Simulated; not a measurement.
**The first electron to leave Bh⁵⁺**

Aim: remove one electron from each of the outer sub-shells of Bh⁵⁺ ([Rn] 5f14 6d2) in turn, let the ion relax, and find the cheapest removal. The parent's configuration is the lowest that an earlier search found at this level.

Program: a radial shooting solver on a logarithmic mesh, Libxc functionals. Level of theory: scalar-relativistic Kohn-Sham, PBE, spin-polarised, spherical densities, finite nucleus; open shells are filled with parallel spins first. These are calculated values, not measurements, unless marked.

3 further runs of the same task are left out: 3 set aside as unsound or not needed.

## (1) The system

* element: bohrium (Z = 107)
* charge: +5
* electrons: 102
* configuration: [Rn] 5f14 6d2
* nuclear rms radius: 5.9733 fm

The outer shells:

Bh⁵⁺
```
[Rn] core
5f [↑↓][↑↓][↑↓][↑↓][↑↓][↑↓][↑↓]
6d [↑ ][↑ ][  ][  ][  ]
```

In the logs a row gives level, spin channel, occupation and eigenvalue; Etot, Ekin, Encl (electron-nucleus), Eh (Hartree) and Exc are energies, all in hartree; err is the last residual, it the number of iterations.

## (2) The parent, Bh⁵⁺

From an earlier run at this level the parent has E = -41474.730532 hartree and these outer levels (eV):

| level | occupation | energy (eV) |
| --- | --- | --- |
| 6s up | 1 | -153.57 |
| 6s down | 1 | -152.88 |
| 6p up | 3 | -98.971 |
| 6p down | 3 | -97.667 |
| 5f up | 7 | -92.352 |
| 5f down | 7 | -92.034 |
| 6d up | 2 | -55.147 |
| 6d down | 0 | -53.390 |

## (3) Remove 6d: [Rn] 5f14 6d1

Input:

```text
Z 107
configuration [Rn] 5f14 6d1
relativity scalar-relativistic
functional pbe,pbe
spin polarised
nucleus finite rms 5.9733 fm
c 137.035999084
```

The program printed:

```text
1s      1   1.0000       -6245.03547948
2s      1   1.0000       -1245.39071007
2p      1   3.0000        -965.87484479
3s      1   1.0000        -331.16983425
3p      1   3.0000        -256.02761506
3d      1   5.0000        -205.79888354
4s      1   1.0000         -93.78391942
4p      1   3.0000         -69.41331415
4d      1   5.0000         -50.27350667
4f      1   7.0000         -31.82366791
5s      1   1.0000         -24.96015355
5p      1   3.0000         -16.97299779
5d      1   5.0000         -10.17648578
5f      1   7.0000          -3.94030286
6s      1   1.0000          -6.18123900
6p      1   3.0000          -4.14872038
6d      1   1.0000          -2.48365982
1s      2   1.0000       -6245.03555448
2s      2   1.0000       -1245.38934172
2p      2   3.0000        -965.87360007
3s      2   1.0000        -331.16942638
3p      2   3.0000        -256.02719460
3d      2   5.0000        -205.79799373
4s      2   1.0000         -93.78285643
4p      2   3.0000         -69.41236814
4d      2   5.0000         -50.27235941
4f      2   7.0000         -31.82258745
5s      2   1.0000         -24.95750646
5p      2   3.0000         -16.97076267
5d      2   5.0000         -10.17423555
5f      2   7.0000          -3.93375239
6s      2   1.0000          -6.16700474
6p      2   3.0000          -4.12219639
6d      2   0.0000          -2.44838885
Etot -41472.47808967274
Ekin 52895.18631838214
Encl -108476.6673424763
Eh 14731.889718670347
Exc -622.8867842489277
err 1.1559551882151345e-08
it 15
```

E − E(parent) = 61.292 eV.

## (4) Remove 5f: [Rn] 5f13 6d2

Input: that of step 3 with these lines changed.

```diff
@@ -1,3 +1,3 @@
 Z 107
-configuration [Rn] 5f14 6d1
+configuration [Rn] 5f13 6d2
 relativity scalar-relativistic
```

The program printed:

```text
1s      1   1.0000       -6245.33407121
2s      1   1.0000       -1245.70443256
2p      1   3.0000        -966.18842433
3s      1   1.0000        -331.50997704
3p      1   3.0000        -256.36836098
3d      1   5.0000        -206.13826094
4s      1   1.0000         -94.11608003
4p      1   3.0000         -69.74293841
4d      1   5.0000         -50.60308086
4f      1   7.0000         -32.15795123
5s      1   1.0000         -25.28499529
5p      1   3.0000         -17.28791916
5d      1   5.0000         -10.47455911
5f      1   7.0000          -4.19779649
6s      1   1.0000          -6.37739709
6p      1   3.0000          -4.29772839
6d      1   2.0000          -2.58078209
1s      2   1.0000       -6245.33421791
2s      2   1.0000       -1245.70117105
2p      2   3.0000        -966.18536566
3s      2   1.0000        -331.50091876
3p      2   3.0000        -256.35842544
3d      2   5.0000        -206.12908094
4s      2   1.0000         -94.10856255
4p      2   3.0000         -69.73669737
4d      2   5.0000         -50.59580184
4f      2   7.0000         -32.14783963
5s      2   1.0000         -25.25716412
5p      2   3.0000         -17.25581504
5d      2   5.0000         -10.44034825
5f      2   6.0000          -4.15743206
6s      2   1.0000          -6.32854081
6p      2   3.0000          -4.23284485
6d      2   0.0000          -2.50696646
Etot -41470.96211134247
Ekin 52894.21698177197
Encl -108445.12781843806
Eh 14702.288155740545
Exc -622.3394304169284
err 1.869862359159353e-08
it 15
```

E − E(parent) = 102.54 eV.

## (5) Remove 6p: [Hg] 5f14 6p5 6d2

Input: that of step 4 with these lines changed.

```diff
@@ -1,3 +1,3 @@
 Z 107
-configuration [Rn] 5f13 6d2
+configuration [Hg] 5f14 6p5 6d2
 relativity scalar-relativistic
```

The program printed:

```text
1s      1   1.0000       -6245.16568419
2s      1   1.0000       -1245.50609667
2p      1   3.0000        -965.99059116
3s      1   1.0000        -331.27941802
3p      1   3.0000        -256.13724807
3d      1   5.0000        -205.90808307
4s      1   1.0000         -93.89441847
4p      1   3.0000         -69.52380076
4d      1   5.0000         -50.38391765
4f      1   7.0000         -31.93366238
5s      1   1.0000         -25.07148035
5p      1   3.0000         -17.08393232
5d      1   5.0000         -10.28717639
5f      1   7.0000          -4.04949608
6s      1   1.0000          -6.28904890
6p      1   3.0000          -4.24716093
6d      1   2.0000          -2.55944232
1s      2   1.0000       -6245.16312606
2s      2   1.0000       -1245.50178949
2p      2   3.0000        -965.98589917
3s      2   1.0000        -331.27707973
3p      2   3.0000        -256.13484009
3d      2   5.0000        -205.90471968
4s      2   1.0000         -93.88984205
4p      2   3.0000         -69.51938934
4d      2   5.0000         -50.37891959
4f      2   7.0000         -31.92894404
5s      2   1.0000         -25.06097717
5p      2   3.0000         -17.07490418
5d      2   5.0000         -10.27647312
5f      2   7.0000          -4.02250715
6s      2   1.0000          -6.23241242
6p      2   2.0000          -4.16119994
6d      2   0.0000          -2.46342141
Etot -41470.86123877752
Ekin 52893.16868310094
Encl -108462.55878108951
Eh 14721.266615944103
Exc -622.7377567330577
err 1.0043164395946938e-08
it 15
```

E − E(parent) = 105.29 eV.

## (6) Remove 6s: [Xe] 4f14 5d10 5f14 6s1 6p6 6d2

Input:

```text
Z 107
configuration [Xe] 4f14 5d10 5f14 6s1 6p6 6d2
relativity scalar-relativistic
functional pbe,pbe
spin polarised
nucleus finite rms 5.9733 fm
c 137.035999084
```

The program printed:

```text
1s      1   1.0000       -6245.26188446
2s      1   1.0000       -1245.59515590
2p      1   3.0000        -966.07849824
3s      1   1.0000        -331.36579264
3p      1   3.0000        -256.22343497
3d      1   5.0000        -205.99428216
4s      1   1.0000         -93.98194306
4p      1   3.0000         -69.61139152
4d      1   5.0000         -50.47149238
4f      1   7.0000         -32.02091861
5s      1   1.0000         -25.15779839
5p      1   3.0000         -17.16990183
5d      1   5.0000         -10.37134510
5f      1   7.0000          -4.12342827
6s      1   1.0000          -6.34606815
6p      1   3.0000          -4.28373956
6d      1   2.0000          -2.57614162
1s      2   1.0000       -6245.25683694
2s      2   1.0000       -1245.58931782
2p      2   3.0000        -966.07315310
3s      2   1.0000        -331.36229334
3p      2   3.0000        -256.21996403
3d      2   5.0000        -205.98980236
4s      2   1.0000         -93.97576205
4p      2   3.0000         -69.60494508
4d      2   5.0000         -50.46415318
4f      2   7.0000         -32.01397398
5s      2   1.0000         -25.14524184
5p      2   3.0000         -17.15745672
5d      2   5.0000         -10.35413601
5f      2   7.0000          -4.08942250
6s      2   0.0000          -6.28362019
6p      2   3.0000          -4.20400863
6d      2   0.0000          -2.49367029
Etot -41468.787391384176
Ekin 52888.804588911386
Encl -108448.23391515556
Eh 14713.208057068981
Exc -622.5661222089764
err 1.7849907663546226e-08
it 15
```

E − E(parent) = 161.72 eV.

## (7) Ion rearranged (move 6d to 7s after a removal): [Rn] 5f14 7s1

Input:

```text
Z 107
configuration [Rn] 5f14 7s1
relativity scalar-relativistic
functional pbe,pbe
spin polarised
nucleus finite rms 5.9733 fm
c 137.035999084
```

The program printed:

```text
1s      1   1.0000       -6245.13944784
2s      1   1.0000       -1245.49929174
2p      1   3.0000        -965.98360700
3s      1   1.0000        -331.27613208
3p      1   3.0000        -256.13372790
3d      1   5.0000        -205.90542782
4s      1   1.0000         -93.88839814
4p      1   3.0000         -69.51776435
4d      1   5.0000         -50.37796254
4f      1   7.0000         -31.92795347
5s      1   1.0000         -25.06222777
5p      1   3.0000         -17.07508845
5d      1   5.0000         -10.27905247
5f      1   7.0000          -4.03962247
6s      1   1.0000          -6.27486969
6p      1   3.0000          -4.22832578
7s      1   1.0000          -2.36370576
1s      2   1.0000       -6245.13838926
2s      2   1.0000       -1245.49868693
2p      2   3.0000        -965.98307320
3s      2   1.0000        -331.27565329
3p      2   3.0000        -256.13326790
3d      2   5.0000        -205.90494991
4s      2   1.0000         -93.88764366
4p      2   3.0000         -69.51689896
4d      2   5.0000         -50.37701291
4f      2   7.0000         -31.92707635
5s      2   1.0000         -25.06108344
5p      2   3.0000         -17.07383472
5d      2   5.0000         -10.27719810
5f      2   7.0000          -4.03592277
6s      2   1.0000          -6.26909243
6p      2   3.0000          -4.21559625
7s      2   0.0000          -2.31981620
Etot -41472.29914678246
Ekin 52895.67913514138
Encl -108466.72819413454
Eh 14721.454417085646
Exc -622.7045048749408
err 1.2462958251953031e-08
it 15
```

E − E(parent) = 66.161 eV.

## (8) Ion rearranged (move 6d to 7p after a removal): [Rn] 5f14 7p1

Input: that of step 7 with these lines changed.

```diff
@@ -1,3 +1,3 @@
 Z 107
-configuration [Rn] 5f14 7s1
+configuration [Rn] 5f14 7p1
 relativity scalar-relativistic
```

The program printed:

```text
1s      1   1.0000       -6245.20830753
2s      1   1.0000       -1245.56742473
2p      1   3.0000        -966.05168633
3s      1   1.0000        -331.34415730
3p      1   3.0000        -256.20173372
3d      1   5.0000        -205.97344227
4s      1   1.0000         -93.95647705
4p      1   3.0000         -69.58574555
4d      1   5.0000         -50.44589314
4f      1   7.0000         -31.99588966
5s      1   1.0000         -25.13004325
5p      1   3.0000         -17.14257983
5d      1   5.0000         -10.34604942
5f      1   7.0000          -4.10532435
6s      1   1.0000          -6.33946659
6p      1   3.0000          -4.28638482
7p      1   1.0000          -1.84545118
1s      2   1.0000       -6245.20767809
2s      2   1.0000       -1245.56708193
2p      2   3.0000        -966.05119521
3s      2   1.0000        -331.34381006
3p      2   3.0000        -256.20137575
3d      2   5.0000        -205.97308803
4s      2   1.0000         -93.95592681
4p      2   3.0000         -69.58517384
4d      2   5.0000         -50.44528257
4f      2   7.0000         -31.99531429
5s      2   1.0000         -25.12893879
5p      2   3.0000         -17.14160508
5d      2   5.0000         -10.34477980
5f      2   7.0000          -4.10269809
6s      2   1.0000          -6.33479959
6p      2   3.0000          -4.27879741
7p      2   0.0000          -1.79249966
Etot -41471.74331088257
Ekin 52894.64021050178
Encl -108458.42709362152
Eh 14714.664588291553
Exc -622.621016054386
err 2.0572876437046106e-08
it 15
```

E − E(parent) = 81.286 eV.

## (9) What came out

| case | final configuration | Δ-SCF (eV) | −ε of the level emptied (eV) |
| --- | --- | --- | --- |
| remove 6d | [Rn] 5f14 6d1 | 61.292 | 55.147 |
| ion rearranged (move 6d to 7s after a removal) | [Rn] 5f14 7s1 | 66.161 | - |
| ion rearranged (move 6d to 7p after a removal) | [Rn] 5f14 7p1 | 81.286 | - |
| remove 5f | [Rn] 5f13 6d2 | 102.54 | 92.034 |
| remove 6p | [Hg] 5f14 6p5 6d2 | 105.29 | 97.667 |
| remove 6s | [Xe] 4f14 5d10 5f14 6s1 6p6 6d2 | 161.72 | 152.88 |

The 6d electron leaves first, at 61.292 eV; the next cheapest, 5f, costs 102.54 eV. 6d is also the highest occupied level of the parent. NIST lists 62.1 eV (semi-empirical), between the same two configurations. Open shells are spherical and high-spin; term and fine-structure splittings are not resolved. Spin-orbit splitting is averaged out at the scalar-relativistic level.

Time and hardware: 7 timed runs behind this took 0.46 to 0.47 s of wall time each (median 0.47 s), on one thread (processor not recorded).
